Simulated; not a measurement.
# SrO: biaxial against axial strain, part 2 of 2

The task, for SrO: strain the cell in the xy plane and along z independently.

DFT r2SCAN, scalar-relativistic, plane waves, PAW. The steps go on from the part before.

## (10) p = -0.015, q = -0.015

Input file input.yaml:

```yaml
crystal:
  lattice:
    - [0.0, 2.5414454751, 2.5414454751]
    - [2.5414454751, 0.0, 2.5414454751]
    - [2.5414454751, 2.5414454751, 0.0]
  atoms:
    - { symbol: Sr, position: [0.0, 0.0, 0.0] }
    - { symbol: O, position: [0.5, 0.5, 0.5] }
basis:
  ecutwfc: 500
kpoints:
  mp_grid: { grid: [8, 8, 8] }
hamiltonian:
  xc: r2scan
scf:
  occupations: { method: gaussian, width: 0.05 }
output:
  forces: true
  stress: true
  eigenvalues: true
```

Log, shortened:

```text
Warning: RAYON_NUM_THREADS=1 ignored (pool sized by the plan → 1); use --threads N
[...]
Pseudopotentials: kind: paw
Pseudopotential: Sr, paw, valence charge 10, recommended cutoff 500 eV (meta_gga), Sr.paw
Pseudopotential: O, paw, valence charge 6, recommended cutoff 500 eV (meta_gga), O.paw
Functional definition: r2SCAN
[...]
Crystal: 2 atoms, lattice volume = 32.830 Å³
Basis set: ecut = 500 eV, 869 PW (Γ), exchange–correlation on 108×108×108 points (64 copies of the dense FFT grid, shifted against one another)
Bands: 12, of which v1, the nominal top of the filled ones, is band 8 counted from 1 (7 counted from 0)
Symmetry: 48 space group operations
Space group: Fm-3m (ITA 225), of the structure as read, at distance tolerance 3.2e-5 Å
k-points: 29 of 512
[...]
SCF iter   1: F=—  HF=-4126.947416 eV  |F-HF|=—  |Δ(HF+E_count)|=         —  Δρ=8.42e-3  dr2=3.06e-2  dr2_τ=6.18e-2  ethr=1.77e-3  ⟨swp⟩=8.2  Hψ=2792  notcnv=0
[...]
SCF iter   7: F=-4127.034168 eV  HF=-4127.034168 eV  |F-HF|=2.00e-8  |Δ(HF+E_count)|=   1.09e-9  Δρ=8.87e-6  dr2=2.71e-8  dr2_τ=8.63e-10  ethr=6.25e-10  ⟨swp⟩=5.8  Hψ=1677  notcnv=0
[...]
SCF converged after 7 iterations
Free energy (F): -4127.034168 eV
[...]
E sigma→0 (E₀):  -4127.034168 eV
Fermi energy:    9.880985 eV
[...]
--- Forces (eV/Å), atoms counted from 1 ---
  atom   1  Sr    -0.00000000     0.00000000     0.00000000
  atom   2  O      0.00000000    -0.00000000     0.00000000
[...]
--- Stress (GPa, compression-positive) ---
        4.666575      -0.000000      -0.000000
       -0.000000       4.666575      -0.000000
        0.000000      -0.000000       4.666575
  P = ⅓ Tr σ = 4.6666 GPa (46.666 kbar)
--- Band table (eV; the first three rows and the last of 29) ---
  k-point 0: bands = ["-25.2198", "-8.0541", "-6.2010", "-6.2010", "-6.2010", "7.9919", "7.9919", "7.9919", "12.9286", "14.9131", "14.9131", "14.9131"]
[...]
```

It took 2.6 s on 1 thread of an Arm CPU, shared host; peak memory 0.34 GiB.

## (11) Point p = -0.015, q = 0.000

Changes to input.yaml since step 10:

```diff
@@ -2,4 +2,4 @@
   lattice:
-    - [0.0, 2.5414454751, 2.5414454751]
-    - [2.5414454751, 0.0, 2.5414454751]
+    - [0.0, 2.5414454751, 2.5801476905]
+    - [2.5414454751, 0.0, 2.5801476905]
     - [2.5414454751, 2.5414454751, 0.0]
```

Log, shortened:

```text
[...]
SCF converged after 7 iterations
Free energy (F): -4127.043622 eV
[...]
E sigma→0 (E₀):  -4127.043622 eV
Fermi energy:    9.715607 eV
[...]
--- Forces (eV/Å), atoms counted from 1 ---
  atom   1  Sr    -0.00000000    -0.00000000     0.00000000
  atom   2  O      0.00000000     0.00000000     0.00000000
[...]
--- Stress (GPa, compression-positive) ---
        3.830654       0.000000       0.000000
        0.000000       3.830654      -0.000000
        0.000000       0.000000       1.491048
  P = ⅓ Tr σ = 3.0508 GPa (30.508 kbar)
--- Band table (eV; the first three rows and the last of 59) ---
  k-point 0: bands = ["-25.4420", "-8.2068", "-6.4491", "-6.4374", "-6.4374", "7.7863", "7.8410", "7.8410", "12.6338", "14.6329", "14.7489", "14.7489"]
[...]
```

Run time: 4.3 s. Hardware: 1 thread of an Arm CPU, shared host; peak memory 0.37 GiB.

## (12) Point p = -0.015, q = 0.015

Changes to input.yaml since step 11:

```diff
@@ -2,4 +2,4 @@
   lattice:
-    - [0.0, 2.5414454751, 2.5801476905]
-    - [2.5414454751, 0.0, 2.5801476905]
+    - [0.0, 2.5414454751, 2.6188499059]
+    - [2.5414454751, 0.0, 2.6188499059]
     - [2.5414454751, 2.5414454751, 0.0]
```

Log, shortened:

```text
[...]
SCF converged after 7 iterations
Free energy (F): -4127.044039 eV
[...]
E sigma→0 (E₀):  -4127.044039 eV
Fermi energy:    9.555569 eV
[...]
--- Forces (eV/Å), atoms counted from 1 ---
  atom   1  Sr    -0.00000000     0.00000000    -0.00000000
  atom   2  O      0.00000000     0.00000000    -0.00000000
[...]
--- Stress (GPa, compression-positive) ---
        3.049947       0.000000       0.000000
        0.000000       3.049947       0.000000
        0.000000       0.000000      -1.139351
  P = ⅓ Tr σ = 1.6535 GPa (16.535 kbar)
--- Band table (eV; the first three rows and the last of 59) ---
  k-point 0: bands = ["-25.6572", "-8.3553", "-6.6918", "-6.6650", "-6.6650", "7.5926", "7.6929", "7.6929", "12.3364", "14.3636", "14.5917", "14.5917"]
[...]
```

Run time: 4.4 s. Hardware: 1 thread of an Arm CPU, shared host; peak memory 0.37 GiB.

## (13) At p = -0.015, q = 0.030

Changes to input.yaml since step 12:

```diff
@@ -2,4 +2,4 @@
   lattice:
-    - [0.0, 2.5414454751, 2.6188499059]
-    - [2.5414454751, 0.0, 2.6188499059]
+    - [0.0, 2.5414454751, 2.6575521212]
+    - [2.5414454751, 0.0, 2.6575521212]
     - [2.5414454751, 2.5414454751, 0.0]
```

Log, shortened:

```text
[...]
SCF converged after 7 iterations
Free energy (F): -4127.037003 eV
[...]
E sigma→0 (E₀):  -4127.037003 eV
Fermi energy:    9.400624 eV
[...]
--- Forces (eV/Å), atoms counted from 1 ---
  atom   1  Sr    -0.00000000     0.00000000     0.00000000
  atom   2  O      0.00000000     0.00000000    -0.00000000
[...]
--- Stress (GPa, compression-positive) ---
        2.321278       0.000000       0.000000
        0.000000       2.321278       0.000000
        0.000000       0.000000      -3.304345
  P = ⅓ Tr σ = 0.4461 GPa (4.461 kbar)
--- Band table (eV; the first three rows and the last of 59) ---
  k-point 0: bands = ["-25.8658", "-8.4998", "-6.9287", "-6.8843", "-6.8843", "7.4095", "7.5476", "7.5476", "12.0387", "14.1046", "14.4410", "14.4410"]
[...]
```

Run time: 4.5 s. Hardware: 1 thread of an Arm CPU, shared host; peak memory 0.37 GiB.

## (14) At p = 0.000, q = -0.030

Changes to input.yaml since step 13:

```diff
@@ -2,5 +2,5 @@
   lattice:
-    - [0.0, 2.5414454751, 2.6575521212]
-    - [2.5414454751, 0.0, 2.6575521212]
-    - [2.5414454751, 2.5414454751, 0.0]
+    - [0.0, 2.5801476905, 2.5027432598]
+    - [2.5801476905, 0.0, 2.5027432598]
+    - [2.5801476905, 2.5801476905, 0.0]
   atoms:
```

Log, shortened:

```text
[...]
SCF converged after 7 iterations
Free energy (F): -4127.035391 eV
[...]
E sigma→0 (E₀):  -4127.035391 eV
Fermi energy:    9.718731 eV
[...]
--- Forces (eV/Å), atoms counted from 1 ---
  atom   1  Sr     0.00000000     0.00000000     0.00000000
  atom   2  O      0.00000000     0.00000000     0.00000000
[...]
--- Stress (GPa, compression-positive) ---
        1.543118       0.000000       0.000000
        0.000000       1.543118       0.000000
        0.000000       0.000000       6.635817
  P = ⅓ Tr σ = 3.2407 GPa (32.407 kbar)
--- Band table (eV; the first three rows and the last of 59) ---
  k-point 0: bands = ["-25.4353", "-8.2060", "-6.4412", "-6.4412", "-6.4237", "7.7864", "7.7864", "7.9070", "12.6186", "14.6420", "14.6420", "14.8712"]
[...]
```

Wall time 4.4 s (1 thread of an Arm CPU, shared host); peak memory 0.36 GiB.

## (15) p = 0.000, q = -0.015

Changes to input.yaml since step 14:

```diff
@@ -2,4 +2,4 @@
   lattice:
-    - [0.0, 2.5801476905, 2.5027432598]
-    - [2.5801476905, 0.0, 2.5027432598]
+    - [0.0, 2.5801476905, 2.5414454751]
+    - [2.5801476905, 0.0, 2.5414454751]
     - [2.5801476905, 2.5801476905, 0.0]
```

Log, shortened:

```text
Warning: RAYON_NUM_THREADS=1 ignored (pool sized by the plan → 1); use --threads N
[...]
[... 4 set-up lines as earlier in the session ...]
[...]
Crystal: 2 atoms, lattice volume = 33.838 Å³
Basis set: ecut = 500 eV, 877 PW (Γ), exchange–correlation on 108×108×108 points (64 copies of the dense FFT grid, shifted against one another)
Bands: 12, of which v1, the nominal top of the filled ones, is band 8 counted from 1 (7 counted from 0)
[... 2 set-up lines as earlier in the session ...]
k-points: 59 of 512
[...]
SCF iter   1: F=—  HF=-4126.968558 eV  |F-HF|=—  |Δ(HF+E_count)|=         —  Δρ=8.39e-3  dr2=3.19e-2  dr2_τ=5.78e-2  ethr=1.77e-3  ⟨swp⟩=8.7  Hψ=5724  notcnv=0
[...]
SCF iter   7: F=-4127.050701 eV  HF=-4127.050701 eV  |F-HF|=2.72e-8  |Δ(HF+E_count)|=   1.03e-8  Δρ=9.97e-6  dr2=3.54e-8  dr2_τ=1.06e-9  ethr=6.25e-10  ⟨swp⟩=6.0  Hψ=3487  notcnv=0
[...]
SCF converged after 7 iterations
Free energy (F): -4127.050701 eV
[...]
E sigma→0 (E₀):  -4127.050701 eV
Fermi energy:    9.551122 eV
[...]
--- Forces (eV/Å), atoms counted from 1 ---
  atom   1  Sr     0.00000000     0.00000000     0.00000000
  atom   2  O      0.00000000     0.00000000     0.00000000
[...]
--- Stress (GPa, compression-positive) ---
        0.732468       0.000000       0.000000
        0.000000       0.732468      -0.000000
        0.000000       0.000000       2.996181
  P = ⅓ Tr σ = 1.4870 GPa (14.870 kbar)
--- Band table (eV; the first three rows and the last of 59) ---
  k-point 0: bands = ["-25.6636", "-8.3561", "-6.6833", "-6.6833", "-6.6725", "7.6378", "7.6378", "7.6927", "12.3513", "14.4705", "14.4705", "14.5831"]
[...]
```

It took 4.4 s on 1 thread of an Arm CPU, shared host; peak memory 0.37 GiB.

## (16) Results of the scan

Energy above the undisturbed cell in meV/atom; points alike by symmetry are filled in, and a dash was not computed:

```csv
p \ q,-0.030,-0.015,0.000,0.015,0.030
-0.030,44.9,32.2,25.0,22.5,23.8
-0.015,20.7,10.6,5.8,5.6,9.2
0.000,10.0,2.3,0.0,–,–
0.015,–,–,–,–,–
0.030,–,–,–,–,–
```

Pressure in GPa:

```csv
p \ q,-0.030,-0.015,0.000,0.015,0.030
-0.030,10.5,8.5,6.7,5.2,3.9
-0.015,6.5,4.7,3.1,1.7,0.4
0.000,3.2,1.5,0.0,–,–
0.015,–,–,–,–,–
0.030,–,–,–,–,–
```

Gap on the mesh in eV:

| p \ q | -0.030 | -0.015 | 0.000 | 0.015 | 0.030 |
| --- | --- | --- | --- | --- | --- |
| -0.030 | 3.75 | 3.72 | 3.69 | 3.67 | 3.66 |
| -0.015 | 3.68 | 3.78 | 3.75 | 3.73 | 3.71 |
| 0.000 | 3.62 | 3.72 | 3.80 | – | – |
| 0.015 | – | – | – | – | – |
| 0.030 | – | – | – | – | – |

## (17) Summary of results

The summary covers parts 1 to 2.

```
                         quantity                                       value
                    highest point  44.9 meV/atom at (p, q) = (-0.030, -0.030)
lowest point away from the origin             2.3 meV/atom at (0.000, -0.015)
```

**Reading.** No computed point lies below the origin. The gap on the mesh runs from 3.62 to 3.80 eV over the map.
